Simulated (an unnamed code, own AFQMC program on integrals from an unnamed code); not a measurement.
# SnHO₂ (quartet): quantum Monte Carlo beside coupled cluster, def2-TZVP

Aim: compute SnHO₂ (quartet) with auxiliary-field quantum Monte Carlo on the same integrals as coupled cluster, and set the energies side by side.

Program: unnamed code, Gaussian basis, and an in-house AFQMC program on its integrals; all values are calculated. Level of theory: def2-TZVP, frozen cores. These are calculated values, not measurements.

The runs, in order: PBE (unrestricted); CCSD(T) on UHF; CCSD(T) on UHF; CCSD(T) on UHF; r2SCAN (unrestricted); PBE0 (unrestricted); B3LYP (unrestricted); wB97M-V (unrestricted); B2PLYP (unrestricted); Phaseless AFQMC, CISD trial on UHF.

16 further runs of the same task are left out: 4 that didn't finish, 12 set aside as unsound or not needed.

## (1) What is computed

The geometry is a PBE0/def2-TZVP stationary point (not a proven minimum) of the parent state, kept for this charge and spin. No spin-orbit coupling is included. Elements past krypton take def2 core potentials.

4 atoms, charge 0, spin multiplicity 4.

Atoms are counted from 1 here; the program's logs count them from 0.

Bond lengths: Sn1–O2 1.873 Å, Sn1–O3 1.873 Å, Sn1–H4 1.696 Å. Angles: O2–Sn1–O3 110.9°, O2–Sn1–H4 124.5°, O3–Sn1–H4 124.5°.

## (2) PBE (unrestricted)

in.yaml

```yaml
crystal:
  periodic: [false, false, false]
  atoms:
    - {symbol: Sn, position_ang: [0.000000, -0.212615, 0.000000]}
    - {symbol: O, position_ang: [0.000000, 0.848893, -1.542727]}
    - {symbol: O, position_ang: [0.000000, 0.848893, 1.542727]}
    - {symbol: H, position_ang: [0.000000, -1.908891, 0.000000]}
basis:
  gaussian: {orbitals: def2-TZVP}
magnetization: {spin_polarized: true, initial_magnetization: 3}
hamiltonian: {xc: {name: PBE}}
output: {orbitals: {seedname: orbitals}}
```

On the command line:

```
$ dft run in.yaml --threads 1 --pin off --events-out ev --progress --plain --max-ram 5632MiB --backend cpu
```

The program printed:

```text
Functional definition: PBE
  name "PBE"
  cite "Perdew, Burke & Ernzerhof, Phys. Rev. Lett. 77, 3865 (1996) doi:10.1103/PhysRevLett.77.3865"
  parent pbe
  parameter kappa = 0.804
  parameter beta = 0.06672455060314922
  exchange = pbe_x(kappa = kappa, mu = beta*pi^2/3)
  correlation = pbe_c(beta = beta)
734 factors; their error is unknown
mean field evaluation 1: about -9924.9116 eV, gradient 4.5e1 eV
mean field evaluation 2: about -9843.3512 eV, gradient 1.3e2 eV
mean field evaluation 4: about -9931.0583 eV, gradient 1.5e1 eV
mean field evaluation 8: about -9932.5933 eV, gradient 2.4e-1 eV
mean field evaluation 16: about -9932.5875 eV, gradient 2.3e-3 eV
mean field evaluation 32: about -9932.5875 eV, gradient 3.3e-6 eV
mean field evaluation 64: about -9932.1297 eV, gradient 1.5e-5 eV
mean field evaluation 96: about -9932.4746 eV, gradient 1.3e0 eV
mean field evaluation 128: about -9932.4819 eV, gradient 1.7e0 eV
mean field evaluation 160: about -9932.4329 eV, gradient 5.7e0 eV
mean field -9932.58748018 eV, -365.0158573472 hartree, gradient 3.4e-7 eV, S^2 3.761052; 13 other end points of the search recorded, 0 dependent functions left out
reference -9932.58752521 eV, -365.0158590019 hartree; 21, 18 occupied and 97, 100 virtual orbitals, 734 factors
Total energy: -9932.58752521 eV, -365.0158590019 hartree
```

Wall time 29 s (1 thread of AMD EPYC 7R13 (Zen 3), shared host); peak memory 1.9 GiB.

From the report: ⟨S²⟩ of the determinant 3.761 (pure quartet: 3.75).

## (3) CCSD(T) on UHF

Changes to in.yaml since step 2:

```diff
@@ -10,3 +10,2 @@
 magnetization: {spin_polarized: true, initial_magnetization: 3}
-hamiltonian: {xc: {name: PBE}}
-output: {orbitals: {seedname: orbitals}}
+correlation: {method: ccsd_t, electrons: outside_noble_gas, hamiltonian_folder: ham}
```

On the command line:

```
$ dft run in.yaml --threads 1 --pin off --events-out ev --progress --plain --max-ram 16896MiB --backend cuda --devices 0, --max-vram 18GiB
```

The program printed, shortened:

```text
Functional definition: HF
  name "HF"
  cite "Fock, Z. Phys. 61, 126 (1930) doi:10.1007/BF01340294"
  parent pbe
[...]
933 factors; integrals over basis functions are off by at most 1.2e-3 eV
[...]
mean field -9892.72164736 eV, -363.5508150131 hartree, gradient 4.0e-9 eV, S^2 3.805627; 24 other end points of the search recorded, 0 dependent functions left out
determinant -9892.72164736 eV, -363.5508150131 hartree, with singles and doubles -9905.94690597 eV, -364.0368343025 hartree
determinant -9892.72125739 eV, -363.5508006818 hartree, with singles and doubles -9905.94958474 eV, -364.0369327453 hartree
determinant -9892.61411900 eV, -363.5468634186 hartree, with singles and doubles -9905.76411682 eV, -364.0301169250 hartree
determinant -9892.16393447 eV, -363.5303194423 hartree, with singles and doubles -9905.61392095 eV, -364.0245973285 hartree
[...]
determinant -9892.72164736 eV, -363.5508150131 hartree, with singles and doubles -9905.93573982 eV, -364.0364239541 hartree
determinant -9892.72125739 eV, -363.5508006818 hartree, with singles and doubles -9905.93662167 eV, -364.0364563615 hartree
determinant -9892.61411900 eV, -363.5468634186 hartree, with singles and doubles -9905.74639513 eV, -364.0294656648 hartree
determinant -9892.16393447 eV, -363.5303194423 hartree, with singles and doubles -9905.59413524 eV, -364.0238702171 hartree
11 core orbitals not correlated, not the lowest: weight in the atoms' cores, before any rotation towards them, 0.511 or more for the frozen orbitals, at most 0.488 for the correlated occupied ones
reference -9892.72125739 eV, -363.5508006818 hartree; 10, 7 occupied and 97, 100 virtual orbitals, 933 factors
second order -12.28538750 eV of doubles, -0.00000000 eV of singles
cycle   1  -13.21536545 eV  change   -1.2e-6 eV  update   9.0e-6
perturbative correction -0.44744982 eV, -0.0164434775 hartree
Total energy: -9906.38407266 eV, -364.0528998820 hartree
```

Run time: 57 s. Hardware: 1 × NVIDIA H100 80GB HBM3 with 1 thread of AMD EPYC 7R13 (Zen 3), shared host; peak host memory 1.9 GiB.

From the report: ⟨S²⟩ of the determinant 3.805 (pure quartet: 3.75); correlation -13.6628 eV; T1 0.022; largest double amplitude 0.06.

This run also writes the integrals to the folder ham.

## (4) CCSD(T) on UHF

Changes to in.yaml since step 3:

```diff
@@ -8,4 +8,4 @@
 basis:
-  gaussian: {orbitals: def2-TZVP}
+  gaussian: {orbitals: def2-TZVPP}
 magnetization: {spin_polarized: true, initial_magnetization: 3}
-correlation: {method: ccsd_t, electrons: outside_noble_gas, hamiltonian_folder: ham}
+correlation: {method: ccsd_t, electrons: outside_noble_gas}
```

The command is unchanged.

The program printed, shortened:

```text
Functional definition: HF
  name "HF"
  cite "Fock, Z. Phys. 61, 126 (1930) doi:10.1007/BF01340294"
  parent pbe
[...]
953 factors; integrals over basis functions are off by at most 1.5e-3 eV
[...]
mean field -9892.72857799 eV, -363.5510697090 hartree, gradient 1.3e-6 eV, S^2 3.805473; 24 other end points of the search recorded, 0 dependent functions left out
determinant -9892.72857799 eV, -363.5510697090 hartree, with singles and doubles -9906.02936443 eV, -364.0398645949 hartree
determinant -9892.72813144 eV, -363.5510532983 hartree, with singles and doubles -9906.03173690 eV, -364.0399517816 hartree
determinant -9892.62244996 eV, -363.5471695758 hartree, with singles and doubles -9905.84796707 eV, -364.0331983648 hartree
determinant -9892.16927002 eV, -363.5305155200 hartree, with singles and doubles -9905.70737763 eV, -364.0280317983 hartree
[...]
determinant -9892.72857799 eV, -363.5510697090 hartree, with singles and doubles -9906.00131456 eV, -364.0388337811 hartree
determinant -9892.72813144 eV, -363.5510532983 hartree, with singles and doubles -9906.00220968 eV, -364.0388666764 hartree
determinant -9892.62244996 eV, -363.5471695758 hartree, with singles and doubles -9905.81393259 eV, -364.0319476208 hartree
determinant -9892.16927002 eV, -363.5305155200 hartree, with singles and doubles -9905.67065570 eV, -364.0266822921 hartree
[...]
11 core orbitals not correlated, not the lowest: weight in the atoms' cores, before any rotation towards them, 0.511 or more for the frozen orbitals, at most 0.488 for the correlated occupied ones
reference -9892.72813144 eV, -363.5510532983 hartree; 10, 7 occupied and 105, 108 virtual orbitals, 953 factors
second order -12.34959885 eV of doubles, -0.00000000 eV of singles
cycle   1  -13.27408006 eV  change   -1.8e-6 eV  update   7.7e-6
perturbative correction -0.45018053 eV, -0.0165438293 hartree
Total energy: -9906.45239203 eV, -364.0554105724 hartree
```

Wall time 18 s (1 × NVIDIA H100 80GB HBM3 with 1 thread of AMD EPYC 7R13 (Zen 3), shared host); peak host memory 1.9 GiB.

From the report: ⟨S²⟩ of the determinant 3.805 (pure quartet: 3.75); correlation -13.7243 eV; T1 0.022; largest double amplitude 0.05.

## (5) CCSD(T) on UHF

Changes to in.yaml since step 4:

```diff
@@ -8,3 +8,3 @@
 basis:
-  gaussian: {orbitals: def2-TZVPP}
+  gaussian: {orbitals: "def2-QZVPP.json"}
 magnetization: {spin_polarized: true, initial_magnetization: 3}
```

The command is unchanged.

The program printed, shortened:

```text
Functional definition: HF
  name "HF"
  cite "Fock, Z. Phys. 61, 126 (1930) doi:10.1007/BF01340294"
  parent pbe
[...]
1432 factors; integrals over basis functions are off by at most 1.1e-3 eV
[...]
mean field -9893.00320186 eV, -363.5611619501 hartree, gradient 5.0e-10 eV, S^2 3.806312; 23 other end points of the search recorded, 0 dependent functions left out
determinant -9893.00320186 eV, -363.5611619501 hartree, with singles and doubles -9907.47547244 eV, -364.0930080840 hartree
determinant -9893.00317030 eV, -363.5611607900 hartree, with singles and doubles -9907.47611141 eV, -364.0930315660 hartree
determinant -9892.89021661 eV, -363.5570098187 hartree, with singles and doubles -9907.27988226 eV, -364.0858202775 hartree
determinant -9892.46324145 eV, -363.5413187709 hartree, with singles and doubles -9907.18313798 eV, -364.0822649908 hartree
[...]
determinant -9893.00320186 eV, -363.5611619501 hartree, with singles and doubles -9907.29034325 eV, -364.0862047119 hartree
determinant -9893.00317030 eV, -363.5611607900 hartree, with singles and doubles -9907.29070799 eV, -364.0862181157 hartree
determinant -9892.89021661 eV, -363.5570098187 hartree, with singles and doubles -9907.09339281 eV, -364.0789669167 hartree
determinant -9892.46324145 eV, -363.5413187709 hartree, with singles and doubles -9906.97803868 eV, -364.0747277304 hartree
11 core orbitals not correlated, not the lowest: weight in the atoms' cores, before any rotation towards them, 0.516 or more for the frozen orbitals, at most 0.483 for the correlated occupied ones
reference -9893.00317030 eV, -363.5611607900 hartree; 10, 7 occupied and 205, 208 virtual orbitals, 1432 factors
second order -13.49186853 eV of doubles, -0.00000000 eV of singles
cycle   1  -14.28754046 eV  change   -2.8e-6 eV  update   7.4e-6
perturbative correction -0.53075222 eV, -0.0195047843 hartree
Total energy: -9907.82146298 eV, -364.1057230018 hartree
```

Run time: 40 s. Hardware: 1 × NVIDIA H100 80GB HBM3 with 1 thread of AMD EPYC 7R13 (Zen 3), shared host; peak host memory 1.9 GiB.

From the report: ⟨S²⟩ of the determinant 3.806 (pure quartet: 3.75); correlation -14.8183 eV; T1 0.022; largest double amplitude 0.05.

## (6) r2SCAN (unrestricted)

Changes to in.yaml since step 5:

```diff
@@ -8,4 +8,4 @@
 basis:
-  gaussian: {orbitals: "def2-QZVPP.json"}
+  gaussian: {orbitals: def2-TZVP}
 magnetization: {spin_polarized: true, initial_magnetization: 3}
-correlation: {method: ccsd_t, electrons: outside_noble_gas}
+hamiltonian: {xc: {name: r2SCAN}}
```

On the command line:

```
$ dft run in.yaml --threads 1 --pin off --events-out ev --progress --plain --max-ram 5632MiB --backend cpu
```

The program printed, shortened:

```text
Functional definition: r2SCAN
  name "r2SCAN"
  cite "Furness, Kaplan, Ning, Perdew & Sun, J. Phys. Chem. Lett. 11, 8208 (2020) doi:10.1021/acs.jpclett.0c02405"
  cite "Furness, Kaplan, Ning, Perdew & Sun, J. Phys. Chem. Lett. 11, 9248 (2020) doi:10.1021/acs.jpclett.0c03077"
  parent r2scan
[...]
734 factors; their error is unknown
[...]
mean field -9937.24359683 eV, -365.1869664778 hartree, gradient 4.0e-6 eV, S^2 3.765633; 24 other end points of the search recorded, 0 dependent functions left out
reference -9937.24361714 eV, -365.1869672242 hartree; 21, 18 occupied and 97, 100 virtual orbitals, 734 factors
Total energy: -9937.24361714 eV, -365.1869672242 hartree
```

Wall time 95 s (1 thread of AMD EPYC 7R13 (Zen 3), shared host); peak memory 1.9 GiB.

From the report: ⟨S²⟩ of the determinant 3.766 (pure quartet: 3.75).

## (7) PBE0 (unrestricted)

Changes to in.yaml since step 6:

```diff
@@ -10,2 +10,3 @@
 magnetization: {spin_polarized: true, initial_magnetization: 3}
-hamiltonian: {xc: {name: r2SCAN}}
+hamiltonian: {xc: {name: PBE0}}
+output: {orbitals: {seedname: orbitals}}
```

Launched as before.

The program printed:

```text
Functional definition: PBE0
  name "PBE0"
  cite "Adamo & Barone, J. Chem. Phys. 110, 6158 (1999) doi:10.1063/1.478522"
  cite "Perdew, Burke & Ernzerhof, Phys. Rev. Lett. 77, 3865 (1996) doi:10.1103/PhysRevLett.77.3865"
  parent pbe
  parameter a = 0.25
  parameter kappa = 0.804
  parameter beta = 0.06672455060314922
  exchange = (1 - a)*pbe_x(kappa = kappa, mu = beta*pi^2/3) + a*exact_x
  correlation = pbe_c(beta = beta)
807 factors; their error is unknown
mean field evaluation 1: about -9926.3634 eV, gradient 3.8e1 eV
mean field evaluation 2: about -9904.1544 eV, gradient 8.2e1 eV
mean field evaluation 4: about -9932.3930 eV, gradient 2.7e0 eV
mean field evaluation 8: about -9932.4430 eV, gradient 1.6e-1 eV
mean field evaluation 16: about -9932.5322 eV, gradient 1.7e-3 eV
mean field evaluation 32: about -9932.6397 eV, gradient 1.2e0 eV
mean field -9932.64826347 eV, -365.0180910916 hartree, gradient 4.4e-6 eV, S^2 3.762182; 4 other end points of the search recorded, 0 dependent functions left out
reference -9932.64830141 eV, -365.0180924859 hartree; 21, 18 occupied and 97, 100 virtual orbitals, 807 factors
Total energy: -9932.64830141 eV, -365.0180924859 hartree
```

Wall time 19 s (1 thread of AMD EPYC 7R13 (Zen 3), shared host); peak memory 2.2 GiB.

From the report: ⟨S²⟩ of the determinant 3.762 (pure quartet: 3.75).

## (8) B3LYP (unrestricted)

Changes to in.yaml since step 7:

```diff
@@ -10,3 +10,2 @@
 magnetization: {spin_polarized: true, initial_magnetization: 3}
-hamiltonian: {xc: {name: PBE0}}
-output: {orbitals: {seedname: orbitals}}
+hamiltonian: {xc: {name: B3LYP}}
```

Launched as before.

The program printed, shortened:

```text
Functional definition: B3LYP
  name "B3LYP"
  cite "Stephens, Devlin, Chabalowski & Frisch, J. Phys. Chem. 98, 11623 (1994) doi:10.1021/j100096a001"
  cite "Becke, Phys. Rev. A 38, 3098 (1988) doi:10.1103/PhysRevA.38.3098"
  cite "Lee, Yang & Parr, Phys. Rev. B 37, 785 (1988) doi:10.1103/PhysRevB.37.785"
  cite "Vosko, Wilk & Nusair, Can. J. Phys. 58, 1200 (1980) doi:10.1139/p80-159"
[...]
778 factors; their error is unknown
[...]
mean field -9938.79386780 eV, -365.2439378853 hartree, gradient 4.5e-6 eV, S^2 3.767440; 5 other end points of the search recorded, 0 dependent functions left out
reference -9938.79409614 eV, -365.2439462766 hartree; 21, 18 occupied and 97, 100 virtual orbitals, 778 factors
Total energy: -9938.79409614 eV, -365.2439462766 hartree
```

Wall time 17 s (1 thread of AMD EPYC 7R13 (Zen 3), shared host); peak memory 2.2 GiB.

From the report: ⟨S²⟩ of the determinant 3.767 (pure quartet: 3.75).

## (9) wB97M-V (unrestricted)

Changes to in.yaml since step 8:

```diff
@@ -10,2 +10,3 @@
 magnetization: {spin_polarized: true, initial_magnetization: 3}
-hamiltonian: {xc: {name: B3LYP}}
+hamiltonian: {xc: {name: wB97M-V}}
+output: {orbitals: {seedname: orbitals}}
```

The command is unchanged.

The program printed, shortened:

```text
Functional definition: wB97M-V
  name "wB97M-V"
  cite "Mardirossian & Head-Gordon, J. Chem. Phys. 144, 214110 (2016) doi:10.1063/1.4952647"
  cite "Becke, J. Chem. Phys. 107, 8554 (1997) doi:10.1063/1.475007"
  cite "Vydrov & Van Voorhis, J. Chem. Phys. 133, 244103 (2010) doi:10.1063/1.3521275"
  # Of w^i u^j: cxij and so on, Table III.
[...]
  gx(w, u) = 1 - cx + cx01*u + cx10*w
  gss(w, u) = css00 + css04*u^4 + css10*w + css20*w^2 + css43*w^4*u^3
  gos(w, u) = cos00 + cos10*w + (cos20 + cos21*u)*w^2 + (cos60 + cos61*u)*w^6
[...]
      + integral(e_c_pw_mod_opposite_spin*gos(b97_w_opposite, b97_u_opposite)) + vv10(b, c)
778 factors; their error is unknown
162 factors; integrals over basis functions are off by at most 1.6e-5 eV
[...]
mean field -9934.27532407 eV, -365.0778844660 hartree, gradient 4.1e-6 eV, S^2 3.763344; 4 other end points of the search recorded, 0 dependent functions left out
reference -9934.27537250 eV, -365.0778862458 hartree; 21, 18 occupied and 97, 100 virtual orbitals, 778 factors
Total energy: -9934.27537250 eV, -365.0778862458 hartree
```

Run time: 77 s. Hardware: 1 thread of AMD EPYC 7R13 (Zen 3), shared host; peak memory 2.2 GiB.

From the report: ⟨S²⟩ of the determinant 3.763 (pure quartet: 3.75).

## (10) B2PLYP (unrestricted)

Changes to in.yaml since step 9:

```diff
@@ -10,3 +10,3 @@
 magnetization: {spin_polarized: true, initial_magnetization: 3}
-hamiltonian: {xc: {name: wB97M-V}}
-output: {orbitals: {seedname: orbitals}}
+hamiltonian: {xc: {name: B2PLYP}}
+correlation: {electrons: outside_noble_gas}
```

Launched as before.

The program printed, shortened:

```text
Functional definition: B2PLYP
  name "B2PLYP"
  cite "Grimme, J. Chem. Phys. 124, 034108 (2006) doi:10.1063/1.2148954"
  cite "Becke, Phys. Rev. A 38, 3098 (1988) doi:10.1103/PhysRevA.38.3098"
  cite "Lee, Yang & Parr, Phys. Rev. B 37, 785 (1988) doi:10.1103/PhysRevB.37.785"
[...]
933 factors; integrals over basis functions are off by at most 1.2e-3 eV
[...]
mean field -9922.43782034 eV, -364.6428642275 hartree, gradient 7.5e-7 eV, S^2 3.770988; 7 other end points of the search recorded, 0 dependent functions left out
11 core orbitals not correlated: weight in the atoms' cores, before any rotation towards them, 0.652 or more for the frozen orbitals, at most 0.346 for the correlated occupied ones
reference -9922.43797091 eV, -364.6428697608 hartree; 10, 7 occupied and 97, 100 virtual orbitals, 933 factors
second order -15.12008165 eV of doubles, -0.00000000 eV of singles
Total energy: -9926.52039295 eV, -364.7928960039 hartree
```

It took 31 s on 1 thread of AMD EPYC 7R13 (Zen 3), shared host; peak memory 2.2 GiB.

From the report: ⟨S²⟩ of the determinant 3.771 (pure quartet: 3.75).

## (11) Phaseless AFQMC, CISD trial on UHF

It reads the integrals that the CCSD(T) run on this determinant wrote.

On the command line:

```
$ afqmc ham --method phaseless --trial cisd --walkers 1200 --populations 20 --least-time 60 --time-step 0.005 --steps-per-block 50 --equilibration-blocks 28 --max-blocks 4000 --target-error 0.00024 --factor-cut 1e-05 --start spin_pure --seed 2353 --release-times 0.24,0.51,0.99,1.5 --release-step 0.03 --release-every 4 --taylor-order 6
```

The program printed:

```text
orbitals 107  electrons 10 7  factors 863 of 933
reference energy -363.55080068 Eh
CCSD correlation -0.48565578 Eh in 17 cycles, weight of the determinant in the CISD state 0.8487
energy of the start -364.031414 Eh
 block  time / (1/Eh)  mean weight  energy / Eh
     1     0.250  1.0003  -364.029781
     2     0.500  0.9992  -364.036921
     3     0.750  0.9999  -364.041678
     4     1.000  0.9996  -364.044192
     5     1.250  1.0009  -364.049485
     6     1.500  1.0001  -364.051731
     7     1.750  1.0020  -364.050662
     8     2.000  0.9995  -364.051463
     9     2.250  0.9995  -364.051119
    10     2.500  1.0010  -364.053308
    11     2.750  1.0004  -364.055849
    13     3.250  0.9991  -364.053092
    15     3.750  1.0004  -364.057946
    17     4.250  0.9992  -364.052535
    19     4.750  0.9991  -364.057667
    21     5.250  1.0006  -364.054134
    23     5.750  0.9992  -364.055023
    25     6.250  0.9999  -364.058491
    27     6.750  1.0006  -364.051736
    29     7.250  0.9997  -364.050436
    31     7.750  1.0003  -364.051959
    33     8.250  1.0002  -364.052948
    35     8.750  1.0001  -364.054924
    37     9.250  1.0004  -364.054290
    39     9.750  0.9995  -364.050572
    41    10.250  1.0003  -364.055129
    43    10.750  1.0005  -364.052070
    45    11.250  0.9990  -364.059723
    47    11.750  0.9999  -364.055747
    49    12.250  0.9999  -364.054853
    51    12.750  0.9996  -364.053203
    53    13.250  0.9995  -364.051820
    55    13.750  1.0005  -364.050462
    57    14.250  1.0013  -364.051998
    59    14.750  1.0011  -364.055408
    61    15.250  0.9996  -364.054256
    63    15.750  1.0017  -364.050574
    65    16.250  0.9994  -364.052592
    67    16.750  1.0005  -364.053565
    69    17.250  1.0009  -364.056688
    71    17.750  0.9998  -364.053813
    73    18.250  0.9989  -364.053097
    75    18.750  0.9999  -364.054376
    77    19.250  0.9997  -364.051820
    79    19.750  0.9986  -364.052964
    81    20.250  1.0014  -364.054275
    83    20.750  0.9986  -364.054881
    85    21.250  0.9995  -364.053226
    87    21.750  1.0002  -364.051043
    89    22.250  0.9992  -364.053288
    91    22.750  0.9997  -364.054018
    93    23.250  0.9989  -364.054136
    95    23.750  0.9997  -364.054284
    97    24.250  1.0008  -364.052311
    99    24.750  0.9990  -364.055022
   101    25.250  1.0002  -364.051967
   103    25.750  0.9996  -364.052123
   105    26.250  1.0007  -364.052154
   107    26.750  0.9990  -364.052353
error from the spread of 20 populations
released: time / (1/Eh)  energy / Eh  error  mean overlap
  0.24  -364.054673  0.000414  0.9964
  0.51  -364.055063  0.000413  0.9947
  0.99  -364.055178  0.000490  0.9955
  1.50  -364.055726  0.000561  0.9975
energy -364.053618 +/- 0.000361 Eh
```

Energy -9906.4036 ± 0.0098 eV. Caveats: constraint bias not in the error; error above the target.

## (12) AFQMC on the ladder

On the UHF determinant, counted from CCSD(T) (a yardstick, not exact):

| level | energy (eV) | from CCSD(T) (meV) | statistical error (meV) |
| --- | --- | --- | --- |
| HF | -9892.7213 | +13662.8 |  |
| MP2 | -9905.0066 | +1377.4 |  |
| CCSD | -9905.9366 | +447.4 |  |
| CCSD(T) | -9906.3841 | 0.0 |  |
| Phaseless AFQMC, CISD trial, step 0.005, 1200 walkers | -9906.4036 | -19.5 | 9.8 |

The functionals' totals stand on their own zeros and serve differences with other points: PBE -9932.588 eV; r2SCAN -9937.244 eV; PBE0 -9932.648 eV; B3LYP -9938.794 eV; wB97M-V -9934.275 eV; B2PLYP -9926.520 eV.

## (13) What came out

| quantity | value |
| --- | --- |
| Phaseless AFQMC, CISD trial on UHF from CCSD(T) | -19.5 ± 9.8 meV |

In words: On UHF the phaseless walk with the CISD trial lies -19.5 meV from CCSD(T), within three error bars. Error bars are statistical and leave out the constraint, the time step and what remains of the start. Sn carries a core potential, and spin-orbit coupling is left out.
